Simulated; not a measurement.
# ZrNiF6 (Fm-3m): single point from a YAML input

The task is a single point from a YAML input, for ZrNiF6 (Fm-3m).

All numbers are computed with the Python package of the program. Level of theory: DFT PBE, plane waves, PAW.

## Step 1: The system

The structure is cubic, space group Fm-3m (No. 225). Conventional cell: a = 7.991 Å, b = 7.991 Å, c = 7.991 Å, α = 90.00°, β = 90.00°, γ = 90.00°. Zr (site symmetry m-3m) has 6 F at 2.01 Å as nearest neighbours. Around Ni (site symmetry m-3m) lie 6 F at 1.98 Å. F (site symmetry 4mm) has 1 Ni at 1.98 Å and 1 Zr at 2.01 Å as nearest neighbours.

The script holds or builds the structure itself.

## Step 2: The code

File zrnif6.py:

```python
import dft as az

INPUT = """
crystal:
  lattice:
    - [0.0, 3.995559, 3.995559]
    - [3.995559, 0.0, 3.995559]
    - [3.995559, 3.995559, 0.0]
  atoms:
    - { symbol: Zr, position: [0.0, 0.0, 0.0] }
    - { symbol: Ni, position: [0.5, 0.5, 0.5], spin: 1.0 }
    - { symbol: F, position: [0.74823, 0.25177, 0.25177] }
    - { symbol: F, position: [0.25177, 0.74823, 0.74823] }
    - { symbol: F, position: [0.25177, 0.74823, 0.25177] }
    - { symbol: F, position: [0.74823, 0.25177, 0.74823] }
    - { symbol: F, position: [0.25177, 0.25177, 0.74823] }
    - { symbol: F, position: [0.74823, 0.74823, 0.25177] }
magnetization:
  spin_polarized: true
kpoints:
  mp_grid: { grid: [5, 5, 5] }
hamiltonian:
  xc: pbe
scf:
  occupations: { method: fermi_dirac, width: 0.1 }
basis:
  ecutwfc: "420 eV"
output:
  forces: true
"""


def main() -> None:
    done = az.Session.from_yaml(INPUT).plan(threads=1).execute()
    summary = done.report

    energy = summary["free_energy_ev"]
    print("ZrNiF6: {:.6f} eV = {:.6f} Ry = {:.6f} Ha".format(energy, energy / 13.605693, energy / 27.211386))
    print("Fermi level {:.4f} eV, {} k-points, {} symmetry operations".format(summary["fermi_energy_ev"], summary["n_kpoints"], summary["n_symmetry_ops"]))

    print("forces (eV/A)")
    for site, force in zip(done.lattice.sites, summary["forces_ev_ang"]):
        print(f"  {site.symbol:2s} {force[0]:9.4f} {force[1]:9.4f} {force[2]:9.4f}")

    print(f"net moment {summary['magnetization_mub']:.3f} muB, absolute {summary['absolute_magnetization_mub']:.3f} muB")
    for index, (site, m) in enumerate(zip(done.lattice.sites, summary["site_moments_mub"])):
        print(f"  {index:2d} {site.symbol:2s} {m:7.3f}")


if __name__ == "__main__":
    main()
```

## Step 3: The run

On the command line:

```bash
python zrnif6.py
```

Output:

```text
ZrNiF6: -14880.920437 eV = -1093.727489 Ry = -546.863744 Ha
Fermi level 3.9665 eV, 10 k-points, 48 symmetry operations
forces (eV/A)
  Zr   -0.0000    0.0000    0.0000
  Ni    0.0000   -0.0000   -0.0000
  F    -0.0797   -0.0000    0.0000
  F     0.0797    0.0000    0.0000
  F     0.0000   -0.0797    0.0000
  F    -0.0000    0.0797   -0.0000
  F     0.0000   -0.0000   -0.0797
  F    -0.0000   -0.0000    0.0797
net moment 2.000 muB, absolute 2.056 muB
   0 Zr   0.016
   1 Ni   1.686
   2 F    0.038
   3 F    0.038
   4 F    0.038
   5 F    0.038
   6 F    0.038
   7 F    0.038
```

Wall time 5.1 s (1 thread of Intel Xeon 6975P-C (Granite Rapids), shared host); peak memory 0.55 GiB.

Lines on the test bed's own set-up are left out of the output.

## Step 4: The run's own record

From the engine's report, whether the script printed it or not:

```
             item         value
SCF cycles in all            12
  k-points solved            10
      plane waves          2445
            bands            45
valence electrons            72
 free energy (eV)  -14880.92044
 Fermi level (eV)         3.967
```

## Step 5: Summary of results

```
              quantity                                value
           free energy  -14880.9204 eV (-1860.1151 eV/atom)
         largest force                           0.080 eV/Å
moment, net / absolute              2.00 / 2.06 μB per cell
```

In words: Forces reach 0.08 eV/Å, so the atoms aren't at rest. What to keep in mind:
- Other magnetic orders than the one started from may lie lower.
- The zero of the levels is a convention of the potentials, so an absolute Fermi energy is no work function.
- With one magnetic atom the cell can hold only ferromagnetic order.
- An opening on this mesh may only mean that it misses a point where bands touch.
- Without a Hubbard U or exact exchange, semilocal functionals often make such 3d compounds metallic or too weakly gapped.
- This cell is a computed structure, which may not be the phase found in nature.
